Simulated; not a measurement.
# Ti2Al3Ni: one candidate of a structure search

Aim: relax a trial structure of Ti2Al3Ni and see where it ends.

Computed with an electronic-structure code (DFT PBE, scalar-relativistic, plane waves, PAW, unless a step's input says otherwise).

1 further run of the same task is left out (it didn't finish).

## (1) The system as given

Symmetry: Cmmm, No. 65, orthorhombic system. The conventional cell has a = 4.136 Å, b = 4.166 Å, c = 9.917 Å, α = 90.00°, β = 90.00°, γ = 90.00°. Around Ti (site symmetry mm2) lie 8 Al at 2.65 to 2.66 Å and 4 Ti at 2.94 Å. Around Al (site symmetry mm2) lie 4 Ti at 2.65 to 2.66 Å and 4 Ni at 2.65 to 2.66 Å and 4 Al at 2.94 Å. Around Al (site symmetry mmm) lie 8 Ti at 2.65 to 2.66 Å and 4 Al at 2.94 Å. Ni (site symmetry mmm) has 8 Al at 2.65 to 2.66 Å and 4 Ni at 2.94 Å in its first shell of neighbours.

Structure file:

```
Ti Al Ni
1.0
     2.06776   -2.08322    0.00000
     2.06776    2.08322    0.00000
     0.00000    0.00000    9.91733
Ti Al Ni
2 3 1
Direct
  0.50000 0.50000 0.83333
  0.50000 0.50000 0.16667
  0.00000 0.00000 0.33333
  0.00000 0.00000 0.66667
  0.00000 0.00000 0.00000
  0.50000 0.50000 0.50000
```

The start is an ordering of an alloy on its end members' structure types: elements ordered on the sites of the AlNi type, Ti/Ni on Ni (Cmmm, No. 65).

## (2) Probe: one point on a coarse mesh

input.yaml reads:

```yaml
crystal:
  lattice:
    - [2.06776287, -2.08322416, 0.0]
    - [2.06776287, 2.08322416, 0.0]
    - [0.0, 0.0, 9.91732544]
  atoms:
    - { symbol: Ti, position: [0.5, 0.5, 0.83333333] }
    - { symbol: Ti, position: [0.5, 0.5, 0.16666667] }
    - { symbol: Al, position: [0.0, 0.0, 0.33333333] }
    - { symbol: Al, position: [0.0, 0.0, 0.66666667] }
    - { symbol: Al, position: [0.0, 0.0, 0.0] }
    - { symbol: Ni, position: [0.5, 0.5, 0.5], spin: 2.0 }
basis:
  ecutwfc: 420
kpoints:
  mp_grid: { grid: [6, 6, 2] }
hamiltonian:
  xc: pbe
scf:
  occupations: { method: gaussian, width: 0.1 }
  lower_state_search: "off"
output:
  forces: true
  stress: true
  eigenvalues: true
  populations: true
magnetization:
  spin_polarized: true
```

Started as:

```sh
dft run input.yaml --threads 1 --pin off --max-ram 2560MiB --backend cpu --events-out ev --progress --plain --runs-dir out
```

The log of the run (excerpt; [...] marks lines left out):

```text
[...]
SCF converged after 18 iterations
Magnetization: 0.0000 μB (25.5000 up, 25.5000 down)
Absolute magnetization: 0.0000 μB (∫|ρ↑−ρ↓|, with the PAW one-centre terms)
Spin contamination: 0.0000 ħ² per cell (⟨S²⟩ above its minimum at these occupations)
Per-site moments (μB) at R_I (Å): [(7.129895501792077e-6, 1.0919709784301312), (7.129895501718867e-6, 1.091970978430131), (1.925010592144641e-8, 1.091970978430131), (1.92501059480213e-8, 1.0919709784301312), (4.80210099682372e-9, 1.0919710039732942), (2.406395718711037e-6, 1.0919710039732942)]
Free energy (F): -12453.475516 eV
[...]
E sigma→0 (E₀):  -12453.463585 eV
Entropy (-TS):   -0.023862 eV (-3.977 meV/atom)
Fermi energy:    12.290620 eV
[...]
--- Forces (eV/Å), atoms counted from 1 ---
  atom   1  Ti     0.00000000     0.00000000    -0.45609541
  atom   2  Ti     0.00000000     0.00000000     0.45609541
  atom   3  Al     0.00000000     0.00000000     2.13616962
  atom   4  Al     0.00000000     0.00000000    -2.13616962
  atom   5  Al     0.00000000     0.00000000     0.00000000
  atom   6  Ni     0.00000000     0.00000000     0.00000000
[...]
--- Stress (GPa, compression-positive) ---
        5.196170       0.000000       0.000000
        0.000000       4.016990       0.000000
        0.000000       0.000000      11.460042
  P = ⅓ Tr σ = 6.8911 GPa (68.911 kbar)
--- Band table (eV; the first three rows and the last of 52) ---
[...]
--- Löwdin populations: 6 sites ---
  site symbol       q [e]    m [muB]
     0     Ti     11.5987     0.0000
     1     Ti     11.5987     0.0000
     2     Al      3.3187    -0.0000
     3     Al      3.3187    -0.0000
     4     Al      3.3424     0.0000
     5     Ni     17.4903     0.0000
  spilling = 0.006519 (of n_electrons = 51.000000)
```

Run time: 31 s. Hardware: 1 thread of Intel Xeon at 2.50GHz (Skylake/Cascade Lake), shared host; peak memory 0.45 GiB.

Site by site:

```
atom  Löwdin electrons
 Ti1             11.60
 Ti2             11.60
 Al3              3.32
 Al4              3.32
 Al5              3.34
 Ni6             17.49
```

The Löwdin counts miss 0.33 of the 51 electrons, which the atomic orbitals do not span, so they are no charges.

Read-out: pressure 6.9 GPa, largest force 2.14 eV/Å, gap on this mesh none (metal). A guess like this is first relaxed loosely on the coarse mesh.

## (3) Rough relaxation on the coarse mesh

Edit input.yaml of step 2 so:

```diff
@@ -28 +28,6 @@
   spin_polarized: true
+relax:
+  adjacent_minimum: "off"
+  f_tol: 0.04
+  max_steps: 70
+  cell: { stress_tol: 0.4 }
```

Started as:

```sh
dft run input.yaml --threads 1 --pin off --max-ram 2560MiB --backend cpu --events-out ev --progress --plain --runs-dir out
```

The log of the run:

```text
Warning: RAYON_NUM_THREADS=1 ignored (pool sized by the plan → 1); use --threads N
Engine: dft, x86_64-unknown-linux-gnu
Pseudopotentials: kind: paw
Pseudopotential: Ti, paw, valence charge 12, recommended cutoff 420 eV (normal), Ti.paw
Pseudopotential: Al, paw, valence charge 3, recommended cutoff 420 eV (normal), Al.paw
Pseudopotential: Ni, paw, valence charge 18, recommended cutoff 420 eV (normal), Ni.paw
Functional definition: PBE
  parameter kappa = 0.804
  parameter beta = 0.06672455060314922
  exchange = pbe_x(kappa = kappa, mu = beta*pi^2/3)
  correlation = pbe_c(beta = beta)
Crystal: 6 atoms, lattice volume = 85.440 Å³
Basis set: ecut = 420 eV, 1637 PW (Γ), exchange–correlation on 40×40×144 points (8 copies of the dense FFT grid, shifted against one another)
Bands: 33, of which v1, the nominal top of the filled ones, is band 26 counted from 1 (25 counted from 0)
Symmetry: 8 space group operations
Space group: Cmmm (ITA 65), of the structure as read, at distance tolerance 4.4e-5 Å
Magnetic group: BNS 65.481 (UNI 579), of the structure as read, at distance tolerance 4.4e-5 Å
k-points: 26 of 72
Non-local potential: Ti, projectors of the file, l = 0: 3, l = 1: 2, l = 2: 3, l = 3: 1
Non-local potential: Al, projectors of the file, l = 0: 2, l = 1: 2, l = 2: 1
Non-local potential: Ni, projectors of the file, l = 0: 3, l = 1: 2, l = 2: 3, l = 3: 1
PAW form: soft (Blöchl's): semilocal exchange-correlation on the pseudo side does not see the compensation charge
PAW one-centre angular grid: Ti, 590 points (default); XC on 64 Gauss nodes
PAW one-centre angular grid: Al, 110 points (default); XC on 64 Gauss nodes
PAW one-centre angular grid: Ni, 590 points (default); XC on 64 Gauss nodes
Initial density: superposition of atomic densities (chi_scale 0.1, normalization cell)
Starting moments: Σ|m| = 2 μB on 1 of 6 sites
Initial wavefunctions: pseudopotential atomic-orbital guess
Functional: x = pbe(κ = 0.804, μ = 0.2195149727645171), c = pbe(β = 0.06672455060314922)
SCF iter   1: F=—  HF=-12453.772189 eV  |F-HF|=—  |Δ(HF+E_count)|=         —  Δρ=9.67e-2 (↑4.80e-2 ↓9.67e-2)  dr2=3.60e0  dr2_m=3.75e0  M=0.459 μB ∫|m|=0.737 μB  β_m=0.30  ethr=3.10e-3  ⟨swp⟩=6.7  Hψ=6859  notcnv=0
preconditioner: auto → Kerker (q_TF=auto, 2.503 Å⁻¹)  [metal: Δε(μ)=0.013 eV  Ē_g=4.807 eV  σ=0.100 eV  W_gap=0.07  n_scr=26 (ndim 8)  ℏωp=20.9 eV  f_vac=0.000  D(μ)=3.85/eV (n_scr^D=28)]
spin=Collinear: Kerker preconditioning applied to the charge; magnetization (m = ρ↑ − ρ↓) channel mixes plain (no charge-response kernel on spin).
SCF iter   2: F=—  HF=-12453.663754 eV  |F-HF|=—  |Δ(HF+E_count)|=   1.08e-1  Δρ=7.68e-2 (↑7.68e-2 ↓1.77e-2)  dr2=1.33e1  dr2_m=1.21e0  M=1.055 μB ∫|m|=1.398 μB  β_m=0.30  ethr=3.10e-3  ⟨swp⟩=2.2  Hψ=2860  notcnv=0  defer=95
SCF iter   3: F=—  HF=-12453.389856 eV  |F-HF|=—  |Δ(HF+E_count)|=   2.74e-1  Δρ=7.54e-2 (↑5.53e-2 ↓7.54e-2)  dr2=1.86e0  dr2_m=3.20e0  M=0.556 μB ∫|m|=0.928 μB  β_m=0.30  ethr=3.10e-3  ⟨swp⟩=2.1  Hψ=2523  notcnv=0  defer=96
SCF iter   4: F=—  HF=-12452.948584 eV  |F-HF|=—  |Δ(HF+E_count)|=   4.41e-1  Δρ=6.52e-2 (↑6.52e-2 ↓5.52e-2)  dr2=1.74e-1  dr2_m=2.82e0  M=0.647 μB ∫|m|=1.042 μB  β_m=0.30  ethr=3.10e-3  ⟨swp⟩=2.2  Hψ=2809  notcnv=0  defer=89
SCF iter   5: F=—  HF=-12453.118605 eV  |F-HF|=—  |Δ(HF+E_count)|=   1.70e-1  Δρ=5.15e-2 (↑4.95e-2 ↓5.15e-2)  dr2=2.01e-2  dr2_m=1.99e0  M=0.531 μB ∫|m|=0.873 μB  β_m=0.30  ethr=3.41e-4  ⟨swp⟩=2.1  Hψ=2365  notcnv=0  defer=91
Mixer restart at iter 5: flushing history
spin-set hold released at iteration 5 (the charge has settled, or the pull on large starting moments outlasts its swing): the magnetisation degrees of freedom join the quasi-Newton model from the next iteration; the mixer history was flushed
SCF iter   6: F=—  HF=-12453.237264 eV  |F-HF|=—  |Δ(HF+E_count)|=   1.19e-1  Δρ=4.03e-2 (↑4.03e-2 ↓4.03e-2)  dr2=9.80e-3  dr2_m=1.27e0  M=0.463 μB ∫|m|=0.774 μB  β_m=0.55  ethr=3.95e-5  ⟨swp⟩=1.8  Hψ=2240  notcnv=0  defer=91
SCF iter   7: F=—  HF=-12453.489108 eV  |F-HF|=—  |Δ(HF+E_count)|=   2.52e-1  Δρ=2.79e-2 (↑2.17e-3 ↓2.79e-2)  dr2=8.07e-1  dr2_m=1.53e-1  M=0.123 μB ∫|m|=0.278 μB  β_m=0.43  ethr=1.92e-5  ⟨swp⟩=2.6  Hψ=3640  notcnv=0  defer=92
SCF iter   8: F=—  HF=-12453.463246 eV  |F-HF|=—  |Δ(HF+E_count)|=   2.59e-2  Δρ=6.00e-3 (↑4.76e-3 ↓6.00e-3)  dr2=1.73e-2  dr2_m=2.17e-2  M=0.103 μB ∫|m|=0.218 μB  β_m=0.72  ethr=1.92e-5  ⟨swp⟩=2.5  Hψ=3522  notcnv=0  defer=87
SCF iter   9: F=—  HF=-12453.474669 eV  |F-HF|=—  |Δ(HF+E_count)|=   1.14e-2  Δρ=5.10e-3 (↑1.82e-3 ↓5.10e-3)  dr2=5.34e-2  dr2_m=3.59e-3  M=0.046 μB ∫|m|=0.100 μB  β_m=0.76  ethr=1.92e-5  ⟨swp⟩=2.1  Hψ=2795  notcnv=0  defer=85
SCF iter  10: F=—  HF=-12453.475457 eV  |F-HF|=—  |Δ(HF+E_count)|=   7.88e-4  Δρ=1.32e-3 (↑2.74e-4 ↓1.32e-3)  dr2=1.80e-3  dr2_m=3.59e-4  M=0.021 μB ∫|m|=0.032 μB  β_m=0.66  ethr=1.92e-5  ⟨swp⟩=2.0  Hψ=2152  notcnv=0  defer=85
SCF iter  11: F=—  HF=-12453.475492 eV  |F-HF|=—  |Δ(HF+E_count)|=   3.45e-5  Δρ=3.72e-4 (↑3.72e-4 ↓1.51e-4)  dr2=8.06e-5  dr2_m=4.57e-5  M=0.011 μB ∫|m|=0.015 μB  β_m=0.75  ethr=3.53e-6  ⟨swp⟩=2.0  Hψ=2070  notcnv=0  defer=85
SCF iter  12: F=—  HF=-12453.475516 eV  |F-HF|=—  |Δ(HF+E_count)|=   2.41e-5  Δρ=1.51e-4 (↑1.51e-4 ↓7.05e-5)  dr2=3.14e-5  dr2_m=2.31e-6  M=0.003 μB ∫|m|=0.004 μB  β_m=0.86  ethr=1.58e-7  ⟨swp⟩=2.0  Hψ=2324  notcnv=0  defer=85
SCF iter  13: F=—  HF=-12453.475517 eV  |F-HF|=—  |Δ(HF+E_count)|=   1.46e-6  Δρ=9.99e-5 (↑9.99e-5 ↓9.38e-5)  dr2=3.62e-5  dr2_m=2.32e-7  M=0.002 μB ∫|m|=0.002 μB  β_m=0.93  ethr=6.17e-8  ⟨swp⟩=1.1  Hψ=1638  notcnv=0  defer=86
SCF iter  14: F=—  HF=-12453.475516 eV  |F-HF|=—  |Δ(HF+E_count)|=   9.22e-7  Δρ=5.79e-5 (↑3.63e-5 ↓5.79e-5)  dr2=8.15e-6  dr2_m=2.10e-7  M=0.001 μB ∫|m|=0.002 μB  β_m=0.71  ethr=6.17e-8  ⟨swp⟩=1.0  Hψ=1631  notcnv=0  defer=86
SCF iter  15: F=—  HF=-12453.475516 eV  |F-HF|=—  |Δ(HF+E_count)|=   2.63e-7  Δρ=2.29e-5 (↑2.29e-5 ↓1.19e-5)  dr2=9.80e-7  dr2_m=6.56e-8  M=0.001 μB ∫|m|=0.001 μB  β_m=0.85  ethr=1.60e-8  ⟨swp⟩=1.9  Hψ=1817  notcnv=0  defer=86
SCF iter  16: F=—  HF=-12453.475516 eV  |F-HF|=—  |Δ(HF+E_count)|=   3.94e-8  Δρ=1.25e-5 (↑1.25e-5 ↓1.06e-5)  dr2=4.72e-7  dr2_m=1.08e-8  M=0.000 μB ∫|m|=0.001 μB  β_m=0.93  ethr=1.92e-9  ⟨swp⟩=1.1  Hψ=1633  notcnv=0  defer=86
iter 17 did not close the SCF: its close was put off for a magnetic moment that had not settled (scf_convergence_deferred on its scf_iter line)
SCF iter  17: F=-12453.475516 eV  HF=-12453.475516 eV  |F-HF|=1.14e-8  |Δ(HF+E_count)|=  8.80e-10  Δρ=1.72e-6 (↑1.69e-6 ↓1.72e-6)  dr2=1.25e-8  dr2_m=6.84e-10  M=0.000 μB ∫|m|=0.000 μB  β_m=0.96  ethr=1.96e-10  ⟨swp⟩=9.1  Hψ=6665  notcnv=0
SCF iter  18: F=-12453.475516 eV  HF=-12453.475516 eV  |F-HF|=2.35e-9  |Δ(HF+E_count)|=  5.38e-10  Δρ=8.49e-7 (↑7.89e-7 ↓8.49e-7)  dr2=2.44e-9  dr2_m=2.33e-11  M=0.000 μB ∫|m|=0.000 μB  ethr=2.44e-11  ⟨swp⟩=1.5  Hψ=3893  notcnv=0
WARN: the starting moments were not kept: the SCF closed with an absolute magnetisation of 2.5e-5 μB, where they sum to 2 μB in size (1 site). That is at most 0.1 of that sum. Measured as dr2_m measures the in/out step, that magnetisation stands 9.1e-11 eV from none, at or under the dr2_threshold of 1.0e-7 eV: it is no larger than a step whose dr2_m would equal this threshold. The system may hold no moment; this SCF shows only that its start led to no more than that. To try another start: raise the starting moments (crystal.atoms[].spin, magnetization.per_species, magnetization.initial_magnetization, or on a non-collinear deck that types none of these the spinor_matrix: blocks that start its atoms; where the total moment is fixed, keep their sum and leave initial_magnetization as it is; typed ones take the place of any that the run laid by itself, positive ones on a crystal's lanthanoids without a Hubbard term where scf.initial_density.shell_occupations: [] is typed) or, if the notice of its spin-set hold's release reads "site moments contracting" or "site moments show no strong build", lengthen the hold (scf.mixing.spin_hold: { on: { confirm: 4 } }). Each may lead to a state that holds a moment. A second SCF, from the converged charge density, with the starting moments and any scf.initial_density.shell_occupations laid on it anew, would have followed, and was not run: the deck does not ask for one (magnetization.retry_lost_moments is false, the default). To let it run, set magnetization.retry_lost_moments: true and run the deck again, where that key's refused combinations let it; where memory then withholds it, that run's warning says so.
SCF 1 converged in 18 iterations: F = -12453.475516 eV  dr2 = 2.44e-9
relax step   1: F+E_penalty+E_count = -12453.47551625 eV  Δ(F+E_penalty+E_count) = +0.000e0 eV  max|allowed force component| = 2.136e0 eV/Å  Δτ_max = 0.0000 Å  P = +6.891 GPa  Ω = 85.440 Å³  (18 SCF iters, dr2 threshold 1.00e-7 eV, accepted)
[... from here on, the SCF cycles and remarks between the steps are left out ...]
relax step   2: F+E_penalty+E_count = -12454.28753100 eV  Δ(F+E_penalty+E_count) = -8.120e-1 eV  max|allowed force component| = 9.530e-1 eV/Å  Δτ_max = 0.1971 Å  P = -0.266 GPa  Ω = 88.979 Å³  energy of the carried Pulay correction = -1.040e-3 eV  (12 SCF iters, dr2 threshold 6.00e-7 eV, accepted)
relax step   3: F+E_penalty+E_count = -12454.44100513 eV  Δ(F+E_penalty+E_count) = -1.535e-1 eV  max|allowed force component| = 9.905e-1 eV/Å  Δτ_max = 0.1952 Å  P = +4.627 GPa  Ω = 86.545 Å³  energy of the carried Pulay correction = -3.293e-4 eV  (12 SCF iters, dr2 threshold 6.00e-7 eV, accepted)
relax step   4: F+E_penalty+E_count = -12454.54223512 eV  Δ(F+E_penalty+E_count) = -1.012e-1 eV  max|allowed force component| = 1.557e-1 eV/Å  Δτ_max = 0.0617 Å  P = -1.983 GPa  Ω = 90.364 Å³  energy of the carried Pulay correction = -1.435e-3 eV  (11 SCF iters, dr2 threshold 6.00e-7 eV, accepted)
relax step   5: F+E_penalty+E_count = -12454.55473821 eV  Δ(F+E_penalty+E_count) = -1.250e-2 eV  max|allowed force component| = 2.884e-2 eV/Å  Δτ_max = 0.0206 Å  P = +0.420 GPa  Ω = 88.552 Å³  energy of the carried Pulay correction = -9.166e-4 eV  (10 SCF iters, dr2 threshold 6.00e-7 eV, accepted)
relax step   6: F+E_penalty+E_count = -12454.55544340 eV  Δ(F+E_penalty+E_count) = -7.052e-4 eV  max|allowed force component| = 7.285e-3 eV/Å  Δτ_max = 0.0078 Å  P = -0.009 GPa  Ω = 88.870 Å³  energy of the carried Pulay correction = -1.008e-3 eV  (8 SCF iters, dr2 threshold 6.00e-7 eV, accepted)
relax step   7: F+E_penalty+E_count = -12454.56492016 eV  Δ(F+E_penalty+E_count) = -9.477e-3 eV  max|allowed force component| = 8.313e-3 eV/Å  Δτ_max = 0.0000 Å  P = +0.188 GPa  Ω = 88.870 Å³  stress off target by 5.55e-1 GPa  SCF on the basis re-selected at this cell (its energy is not comparable with the rows above)  (8 SCF iters)
relax step   8: F+E_penalty+E_count = -12454.56565211 eV  Δ(F+E_penalty+E_count) = -7.319e-4 eV  max|allowed force component| = 5.880e-3 eV/Å  Δτ_max = 0.0009 Å  P = -0.014 GPa  Ω = 89.010 Å³  energy of the carried Pulay correction = -4.124e-5 eV  (7 SCF iters, dr2 threshold 6.00e-7 eV, accepted)
relax step   9: F+E_penalty+E_count = -12454.56566357 eV  Δ(F+E_penalty+E_count) = -1.147e-5 eV  max|allowed force component| = 5.869e-3 eV/Å  Δτ_max = 0.0000 Å  P = -0.014 GPa  Ω = 89.010 Å³  stress off target by 1.61e-1 GPa  SCF on the basis re-selected at this cell (its energy is not comparable with the rows above)  (4 SCF iters)
basis re-selected at this cell: Δ(F+E_penalty+E_count) = -1.147e-5 eV, ΔP = -0.000 GPa vs the last step (what re-selecting the basis moved, of the pressure what is left beyond the Pulay correction that the steps carried, after the strain that the cell walked since its last selection, with what the two solves' SCF thresholds leave and, on support functions, any second-order correction that the steps lacked; it is no measure of the basis error at this ecutwfc). This SCF's stress stands 1.61e-1 GPa from its target on what of the cell is left free (relax.cell.stress_tol is 4.00e-1 GPa) and its largest allowed force component is 5.87e-3 eV/Å (relax.f_tol is 4.00e-2 eV/Å): within both
SCF converged after 4 iterations
Magnetization: 0.0000 μB (25.5000 up, 25.5000 down)
Absolute magnetization: 0.0000 μB (∫|ρ↑−ρ↓|, with the PAW one-centre terms)
Spin contamination: 0.0000 ħ² per cell (⟨S²⟩ above its minimum at these occupations)
Per-site moments (μB) at R_I (Å): [(5.784584015796984e-7, 1.164211490863883), (5.784584016086151e-7, 1.1642114908638828), (-7.442083114231619e-9, 1.0310878860828117), (-7.442083098743477e-9, 1.0310878860828119), (-2.3478896885648615e-8, 1.1711925229580642), (-3.579651728230251e-7, 1.0310878860828117)]
Free energy (F): -12454.565664 eV
Harris-Foulkes:  -12454.565664 eV  (|F-HF|=3.09e-10)
Internal energy: -12454.545979 eV  (E = F + TS)
E sigma→0 (E₀):  -12454.555821 eV
Entropy (-TS):   -0.019684 eV (-3.281 meV/atom)
Fermi energy:    11.697361 eV
--- Per-component energies (eV) ---
  E_band       = -689.365221
  E_kinetic    = 903.399628
  E_local      = -7874.000574  (includes V_loc(G=0)·N_el)
  E_nonlocal   = 685.684540
  E_hartree    = 3462.218130
  E_xc         = -401.644074
  E_vxc        = -443.699012  (∫ρ·V_xc dr)
  E_paw        = -5131.216859  (= ΣΔE_a)
  E_vpaw       = -885.186621  (= ΣTr[D̂ρ^β])
  E_aug_tail   = 0.000735  (compensation charges beyond the density's cutoff)
  E_ewald      = -4098.987505
  E_smearing   = -0.019684  (= −TS)
  E_closure    = 0.000000  (closes the sum)
  Σ components = -12454.565664   (vs F -12454.565664, Δ=0.00e0)
--- Forces (eV/Å), atoms counted from 1 ---
  atom   1  Ti     0.00000000     0.00000000     0.00586939
  atom   2  Ti    -0.00000000     0.00000000    -0.00586939
  atom   3  Al     0.00000000     0.00000000    -0.00191692
  atom   4  Al    -0.00000000     0.00000000     0.00191692
  atom   5  Al     0.00000000     0.00000000     0.00000000
  atom   6  Ni    -0.00000000     0.00000000    -0.00000000
  max |Σ_I F_I| component: 1.26e-28 eV/Å
--- Stress (GPa, compression-positive) ---
       -0.102406      -0.000000      -0.000000
       -0.000000      -0.100864       0.000000
       -0.000000       0.000000       0.161445
  P = ⅓ Tr σ = -0.0139 GPa (-0.139 kbar)
--- Band table (eV; the first three rows and the last of 52) ---
  k-point 0 ↑: bands = ["-91.5387", "-51.9841", "-51.9197", "-51.9197", "-44.8714", "-44.8711", "-21.2829", "-21.2751", "-20.8498", "-20.8498", "-20.8495", "-20.8495", "1.6019", "3.3615", "3.7170", "6.9209", "7.6235", "8.7912", "9.3072", "9.9109", "9.9109", "10.3836", "10.9425", "11.0172", "11.5737", "11.9250", "13.3838", "13.5610", "13.5610", "13.7542", "13.7543", "14.9830", "14.9895"]
[... 3 lines left out ...]
--- Relaxed structure (7 steps of the walk, 7 accepted, 2 SCFs on fresh bases) ---
  F+E_penalty+E_count = -12454.56566357 eV   max|allowed force component| = 5.869e-3 eV/Å   (the final SCF, on the basis selected at the relaxed cell)
  cell:  # Å, volume = 89.0102 Å³
    - [2.0076693535147183, -2.00764301031949, 0.0]
    - [2.0076693535147183, 2.00764301031949, 0.0]
    - [0.0, 0.0, 11.041580317030606]
  atoms:
    - { symbol: Ti, position: [0.49999999999999994, 0.49999999999999994, 0.8145164669246372] }
    - { symbol: Ti, position: [0.49999999999999994, 0.49999999999999994, 0.18548353307536286] }
    - { symbol: Al, position: [3.852061749136724e-36, -3.852061749136724e-36, 0.3651374882135556] }
    - { symbol: Al, position: [3.852061749136724e-36, -3.852061749136724e-36, 0.6348625117864445] }
    - { symbol: Al, position: [3.852061749136724e-36, -3.852061749136724e-36, -9.328985515819647e-19] }
    - { symbol: Ni, position: [0.49999999999999994, 0.49999999999999994, 0.5] }
--- Löwdin populations: 6 sites ---
  site symbol       q [e]    m [muB]
     0     Ti     11.4996     0.0000
     1     Ti     11.4996     0.0000
     2     Al      3.3663    -0.0000
     3     Al      3.3663    -0.0000
     4     Al      3.4215    -0.0000
     5     Ni     17.4971    -0.0000
  spilling = 0.006854 (of n_electrons = 51.000000)
```

Run time: 3.2 min. Hardware: 1 thread of Intel Xeon at 2.50GHz (Skylake/Cascade Lake), shared host; peak memory 0.49 GiB.

Step by step:

| step | E - E(step 1) (eV/cell) | largest force component (eV/Å) | pressure (GPa) | volume (Å³) |
| --- | --- | --- | --- | --- |
| 1 | 0.0000 | 2.1362 | 6.89 | 85.44 |
| 2 | -0.8120 | 0.9530 | -0.27 | 88.98 |
| 3 | -0.9655 | 0.9905 | 4.63 | 86.55 |
| 4 | -1.0667 | 0.1557 | -1.98 | 90.36 |
| 5 | -1.0792 | 0.0288 | 0.42 | 88.55 |
| 6 | -1.0799 | 0.0073 | -0.01 | 88.87 |
| 7 | -1.0894 | 0.0083 | 0.19 | 88.87 |
| 8 | -1.0901 | 0.0059 | -0.01 | 89.01 |
| 9 | -1.0901 | 0.0059 | -0.01 | 89.01 |

Step 1 is the start. Steps 7, 9 each repeat the geometry before them on a plane-wave basis chosen anew, so the energy can jump there without any move.

Lengths and angles in the start's conventional setting:

|  | before | after | change |
| --- | --- | --- | --- |
| a (Å) | 4.136 | 4.015 | -2.9 % |
| b (Å) | 4.166 | 4.015 | -3.6 % |
| c (Å) | 9.917 | 11.042 | +11.3 % |
| volume (Å³/atom) | 14.24 | 14.84 | +4.2 % |
| shortest distance (Å) | 2.647 | 2.500 | -5.6 % |
| space group (0.01 Å) | Cmmm | P4/mmm | changed |

Per atom:

```
atom  Löwdin electrons
 Ti1             11.50
 Ti2             11.50
 Al3              3.37
 Al4              3.37
 Al5              3.42
 Ni6             17.50
```

The Löwdin counts miss 0.35 of the 51 electrons, which the atomic orbitals do not span, so they are no charges.

[end of part 1 of 2]
